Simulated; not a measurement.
# The tellurium atom (triplet): density functionals in def2-QZVPP

Aim: run the tellurium atom (triplet) with a set of functionals in one basis and compare levels, spin and time.

Program: an electronic-structure code, Gaussian basis. Level of theory: def2-QZVPP, all electrons in the functionals, frozen cores in the correlation of double hybrids and RPA. These are calculated values, not measurements.

The runs, in order: SPW92, PBE, BLYP, revPBE, r2SCAN, B97M-V, PBE0, B3LYP, r2SCANh, r2SCAN0, BHLYP, CAM-B3LYP, wB97X-V, wB97M-V, HSE06, B2PLYP, PBE-QIDH.

### 1 The atom

A free atom, in its lowest state of this spin that the program finds. No spin-orbit coupling is included. Elements past krypton take def2 core potentials.

1 atom, charge 0, spin multiplicity 3.

No dispersion term is added; B97M-V, wB97X-V, wB97M-V hold VV10 nonlocal correlation. B3LYP takes the VWN-RPA correlation. HSE06 is the plane-wave form.

### 2 SPW92 (unrestricted)

in.yaml

```yaml
crystal:
  periodic: [false, false, false]
  atoms:
    - {symbol: Te, position_ang: [0.000000, 0.000000, 0.000000]}
basis:
  gaussian: {orbitals: "def2-QZVPP.json"}
magnetization: {spin_polarized: true, initial_magnetization: 2}
hamiltonian: {xc: {name: SPW92}}
```

Started as:

```console
> dft run in.yaml --threads 1 --pin off --events-out ev --progress --plain --max-ram 2611MiB
```

What it wrote:

```text
Functional definition: SPW92
  name "SPW92"
  cite "Dirac, Proc. Camb. Phil. Soc. 26, 376 (1930) doi:10.1017/S0305004100016108"
  cite "Slater, Phys. Rev. 81, 385 (1951) doi:10.1103/PhysRev.81.385"
  cite "Perdew & Wang, Phys. Rev. B 45, 13244 (1992) doi:10.1103/PhysRevB.45.13244"
  exchange = slater_x
  correlation = pw_c
405 factors; their error is unknown
mean field evaluation 1: about -7281.0645 eV, gradient 5.1e0 eV
mean field evaluation 2: about -7280.9324 eV, gradient 6.8e0 eV
mean field evaluation 4: about -7281.1544 eV, gradient 2.8e0 eV
mean field evaluation 8: about -7281.1543 eV, gradient 2.8e0 eV
mean field evaluation 16: about -7280.9726 eV, gradient 6.0e0 eV
mean field evaluation 32: about -7280.9726 eV, gradient 6.0e0 eV
mean field -7281.18592763 eV, -267.5786474752 hartree, gradient 1.8e-5 eV, S^2 2.001726; 3 other end points of the search recorded, 0 dependent functions left out
reference -7281.18594969 eV, -267.5786482862 hartree; 13, 11 occupied and 69, 71 virtual orbitals, 405 factors
Total energy: -7281.18594969 eV, -267.5786482862 hartree
```

Wall time 1.6 s (1 thread of Intel Xeon, shared host).

From the report: ⟨S²⟩ of the determinant 2.002 (pure triplet: 2.00).

### 3 PBE (unrestricted)

Edit in.yaml of step 2 so:

```diff
@@ -7,2 +7,3 @@
 magnetization: {spin_polarized: true, initial_magnetization: 2}
-hamiltonian: {xc: {name: SPW92}}
+hamiltonian: {xc: {name: PBE}}
+output: {orbitals: {seedname: orbitals}}
```

The command is unchanged.

What it wrote:

```text
Functional definition: PBE
  name "PBE"
  cite "Perdew, Burke & Ernzerhof, Phys. Rev. Lett. 77, 3865 (1996) doi:10.1103/PhysRevLett.77.3865"
  parent pbe
  parameter kappa = 0.804
  parameter beta = 0.06672455060314922
  exchange = pbe_x(kappa = kappa, mu = beta*pi^2/3)
  correlation = pbe_c(beta = beta)
405 factors; their error is unknown
mean field evaluation 1: about -7291.8343 eV, gradient 4.4e0 eV
mean field evaluation 2: about -7291.6780 eV, gradient 7.0e0 eV
mean field evaluation 4: about -7291.9535 eV, gradient 1.7e0 eV
mean field evaluation 8: about -7291.9564 eV, gradient 4.8e-2 eV
mean field evaluation 16: about -7291.7056 eV, gradient 6.1e0 eV
mean field evaluation 32: about -7291.7056 eV, gradient 6.1e0 eV
mean field -7291.95644217 eV, -267.9744565842 hartree, gradient 9.7e-6 eV, S^2 2.003384; 2 other end points of the search recorded, 0 dependent functions left out
reference -7291.95646723 eV, -267.9744575049 hartree; 13, 11 occupied and 69, 71 virtual orbitals, 405 factors
Total energy: -7291.95646723 eV, -267.9744575049 hartree
```

It took 2.7 s on 1 thread of Intel Xeon, shared host.

From the report: ⟨S²⟩ of the determinant 2.003 (pure triplet: 2.00).

### 4 BLYP (unrestricted)

Edit in.yaml of step 3 so:

```diff
@@ -7,3 +7,2 @@
 magnetization: {spin_polarized: true, initial_magnetization: 2}
-hamiltonian: {xc: {name: PBE}}
-output: {orbitals: {seedname: orbitals}}
+hamiltonian: {xc: {name: BLYP}}
```

Launched as before.

What it wrote:

```text
Functional definition: BLYP
  name "BLYP"
  cite "Becke, Phys. Rev. A 38, 3098 (1988) doi:10.1103/PhysRevA.38.3098"
  cite "Lee, Yang & Parr, Phys. Rev. B 37, 785 (1988) doi:10.1103/PhysRevB.37.785"
  parameter beta = 0.0042
  parameter a = 0.04918
  parameter b = 0.132
  parameter c = 0.2533
  parameter d = 0.349
  exchange = b88_x(beta = beta)
  correlation = lyp_c(a = a, b = b, c = c, d = d)
405 factors; their error is unknown
mean field evaluation 1: about -7290.7694 eV, gradient 4.5e0 eV
mean field evaluation 2: about -7290.6242 eV, gradient 7.0e0 eV
mean field evaluation 4: about -7290.8707 eV, gradient 2.5e0 eV
mean field evaluation 8: about -7290.9099 eV, gradient 2.0e-1 eV
mean field evaluation 16: about -7290.8950 eV, gradient 4.5e-5 eV
mean field evaluation 32: about -7290.8950 eV, gradient 2.7e-4 eV
mean field -7290.89495297 eV, -267.9354475756 hartree, gradient 1.6e-5 eV, S^2 2.002326; 2 other end points of the search recorded, 0 dependent functions left out
reference -7290.89514616 eV, -267.9354546750 hartree; 13, 11 occupied and 69, 71 virtual orbitals, 405 factors
Total energy: -7290.89514616 eV, -267.9354546750 hartree
```

Wall time 2.8 s (1 thread of Intel Xeon, shared host).

From the report: ⟨S²⟩ of the determinant 2.002 (pure triplet: 2.00).

### 5 revPBE (unrestricted)

Edit in.yaml of step 4 so:

```diff
@@ -7,2 +7,2 @@
 magnetization: {spin_polarized: true, initial_magnetization: 2}
-hamiltonian: {xc: {name: BLYP}}
+hamiltonian: {xc: {name: revPBE}}
```

The command is unchanged.

What it wrote:

```text
Functional definition: revPBE
  name "revPBE"
  cite "Zhang & Yang, Phys. Rev. Lett. 80, 890 (1998) doi:10.1103/PhysRevLett.80.890"
  cite "Perdew, Burke & Ernzerhof, Phys. Rev. Lett. 77, 3865 (1996) doi:10.1103/PhysRevLett.77.3865"
  parameter kappa = 1.245
  parameter beta = 0.06672455060314922
  exchange = pbe_x(kappa = kappa, mu = beta*pi^2/3)
  correlation = pbe_c(beta = beta)
405 factors; their error is unknown
mean field evaluation 1: about -7293.3763 eV, gradient 4.4e0 eV
mean field evaluation 2: about -7293.4837 eV, gradient 2.7e0 eV
mean field evaluation 4: about -7293.5157 eV, gradient 8.3e-2 eV
mean field evaluation 8: about -7293.5004 eV, gradient 2.5e-3 eV
mean field evaluation 16: about -7293.5007 eV, gradient 5.3e-4 eV
mean field evaluation 32: about -7293.5005 eV, gradient 9.7e-4 eV
mean field -7293.50040019 eV, -268.0311959949 hartree, gradient 1.4e-5 eV, S^2 2.004122; 3 other end points of the search recorded, 0 dependent functions left out
reference -7293.50043136 eV, -268.0311971405 hartree; 13, 11 occupied and 69, 71 virtual orbitals, 405 factors
Total energy: -7293.50043136 eV, -268.0311971405 hartree
```

Run time: 2.5 s. Hardware: 1 thread of Intel Xeon, shared host.

From the report: ⟨S²⟩ of the determinant 2.004 (pure triplet: 2.00).

### 6 r2SCAN (unrestricted)

Edit in.yaml of step 5 so:

```diff
@@ -7,2 +7,2 @@
 magnetization: {spin_polarized: true, initial_magnetization: 2}
-hamiltonian: {xc: {name: revPBE}}
+hamiltonian: {xc: {name: r2SCAN}}
```

Launched as before.

What it wrote:

```text
Functional definition: r2SCAN
  name "r2SCAN"
  cite "Furness, Kaplan, Ning, Perdew & Sun, J. Phys. Chem. Lett. 11, 8208 (2020) doi:10.1021/acs.jpclett.0c02405"
  cite "Furness, Kaplan, Ning, Perdew & Sun, J. Phys. Chem. Lett. 11, 9248 (2020) doi:10.1021/acs.jpclett.0c03077"
  parent r2scan
  parameter k0 = 0.174
  parameter k1 = 0.065
  parameter a1 = 4.9479
  exchange = r2scan_x(k0 = k0, k1 = k1, a1 = a1)
  correlation = r2scan_c
405 factors; their error is unknown
mean field evaluation 1: about -7294.9742 eV, gradient 4.6e0 eV
mean field evaluation 2: about -7295.0999 eV, gradient 2.5e0 eV
mean field evaluation 4: about -7295.1207 eV, gradient 1.0e-1 eV
mean field evaluation 8: about -7295.1042 eV, gradient 2.6e-3 eV
mean field evaluation 16: about -7295.1042 eV, gradient 4.8e-2 eV
mean field -7295.10415469 eV, -268.0901328856 hartree, gradient 8.6e-5 eV, S^2 2.006365; 1 other end points of the search recorded, 0 dependent functions left out
reference -7295.10416692 eV, -268.0901333352 hartree; 13, 11 occupied and 69, 71 virtual orbitals, 405 factors
Total energy: -7295.10416692 eV, -268.0901333352 hartree
```

Run time: 3.5 s. Hardware: 1 thread of Intel Xeon, shared host.

From the report: ⟨S²⟩ of the determinant 2.006 (pure triplet: 2.00).

### 7 B97M-V (unrestricted)

Edit in.yaml of step 6 so:

```diff
@@ -7,2 +7,2 @@
 magnetization: {spin_polarized: true, initial_magnetization: 2}
-hamiltonian: {xc: {name: r2SCAN}}
+hamiltonian: {xc: {name: B97M-V}}
```

Same command.

What it wrote, cut to the lines that bear on the results:

```text
Functional definition: B97M-V
  name "B97M-V"
  cite "Mardirossian & Head-Gordon, J. Chem. Phys. 142, 074111 (2015) doi:10.1063/1.4907719"
  cite "Becke, J. Chem. Phys. 107, 8554 (1997) doi:10.1063/1.475007"
  cite "Vydrov & Van Voorhis, J. Chem. Phys. 133, 244103 (2010) doi:10.1063/1.3521275"
  # Of w^i u^j: cxij and so on, Table III.
[...]
  gx(w, u) = cx00 + cx01*u + cx02*u^2 + (cx10 + cx11*u)*w
  gss(w, u) = css00 + css02*u^2 + css10*w + (css32*w^3 + css42*w^4)*u^2
  gos(w, u) = cos00 + cos01*u + cos03*u^3 + cos10*w + cos32*w^3*u^2
[...]
      + integral(e_c_pw_mod_opposite_spin*gos(b97_w_opposite, b97_u_opposite)) + vv10(b, c)
405 factors; their error is unknown
[...]
mean field -7291.91432266 eV, -267.9729087207 hartree, gradient 5.2e-5 eV, S^2 2.006051; 2 other end points of the search recorded, 0 dependent functions left out
reference -7291.91435938 eV, -267.9729100703 hartree; 13, 11 occupied and 69, 71 virtual orbitals, 405 factors
Total energy: -7291.91435938 eV, -267.9729100703 hartree
```

Run time: 7.5 s. Hardware: 1 thread of Intel Xeon, shared host.

From the report: ⟨S²⟩ of the determinant 2.006 (pure triplet: 2.00).

### 8 PBE0 (unrestricted)

Edit in.yaml of step 7 so:

```diff
@@ -7,2 +7,3 @@
 magnetization: {spin_polarized: true, initial_magnetization: 2}
-hamiltonian: {xc: {name: B97M-V}}
+hamiltonian: {xc: {name: PBE0}}
+output: {orbitals: {seedname: orbitals}}
```

Same command.

What it wrote:

```text
Functional definition: PBE0
  name "PBE0"
  cite "Adamo & Barone, J. Chem. Phys. 110, 6158 (1999) doi:10.1063/1.478522"
  cite "Perdew, Burke & Ernzerhof, Phys. Rev. Lett. 77, 3865 (1996) doi:10.1103/PhysRevLett.77.3865"
  parent pbe
  parameter a = 0.25
  parameter kappa = 0.804
  parameter beta = 0.06672455060314922
  exchange = (1 - a)*pbe_x(kappa = kappa, mu = beta*pi^2/3) + a*exact_x
  correlation = pbe_c(beta = beta)
472 factors; their error is unknown
mean field evaluation 1: about -7292.4019 eV, gradient 4.0e0 eV
mean field evaluation 2: about -7292.4998 eV, gradient 1.4e0 eV
mean field evaluation 4: about -7292.5083 eV, gradient 9.9e-2 eV
mean field evaluation 8: about -7292.5395 eV, gradient 1.5e-3 eV
mean field -7292.53954317 eV, -267.9958851505 hartree, gradient 4.3e-6 eV, S^2 2.004600; 0 other end points of the search recorded, 0 dependent functions left out
reference -7292.53956225 eV, -267.9958858517 hartree; 13, 11 occupied and 69, 71 virtual orbitals, 472 factors
Total energy: -7292.53956225 eV, -267.9958858517 hartree
```

Run time: 1.2 s. Hardware: 1 thread of Intel Xeon, shared host.

From the report: ⟨S²⟩ of the determinant 2.005 (pure triplet: 2.00).

### 9 B3LYP (unrestricted)

Edit in.yaml of step 8 so:

```diff
@@ -7,3 +7,2 @@
 magnetization: {spin_polarized: true, initial_magnetization: 2}
-hamiltonian: {xc: {name: PBE0}}
-output: {orbitals: {seedname: orbitals}}
+hamiltonian: {xc: {name: B3LYP}}
```

Launched as before.

What it wrote, cut to the lines that bear on the results:

```text
Functional definition: B3LYP
  name "B3LYP"
  cite "Stephens, Devlin, Chabalowski & Frisch, J. Phys. Chem. 98, 11623 (1994) doi:10.1021/j100096a001"
  cite "Becke, Phys. Rev. A 38, 3098 (1988) doi:10.1103/PhysRevA.38.3098"
  cite "Lee, Yang & Parr, Phys. Rev. B 37, 785 (1988) doi:10.1103/PhysRevB.37.785"
  cite "Vosko, Wilk & Nusair, Can. J. Phys. 58, 1200 (1980) doi:10.1139/p80-159"
[...]
454 factors; their error is unknown
[...]
mean field -7294.69811672 eV, -268.0752112654 hartree, gradient 2.2e-5 eV, S^2 2.003008; 1 other end points of the search recorded, 0 dependent functions left out
reference -7294.69826133 eV, -268.0752165797 hartree; 13, 11 occupied and 69, 71 virtual orbitals, 454 factors
Total energy: -7294.69826133 eV, -268.0752165797 hartree
```

Run time: 2.5 s. Hardware: 1 thread of Intel Xeon, shared host.

From the report: ⟨S²⟩ of the determinant 2.003 (pure triplet: 2.00).

[end of part 1 of 2]
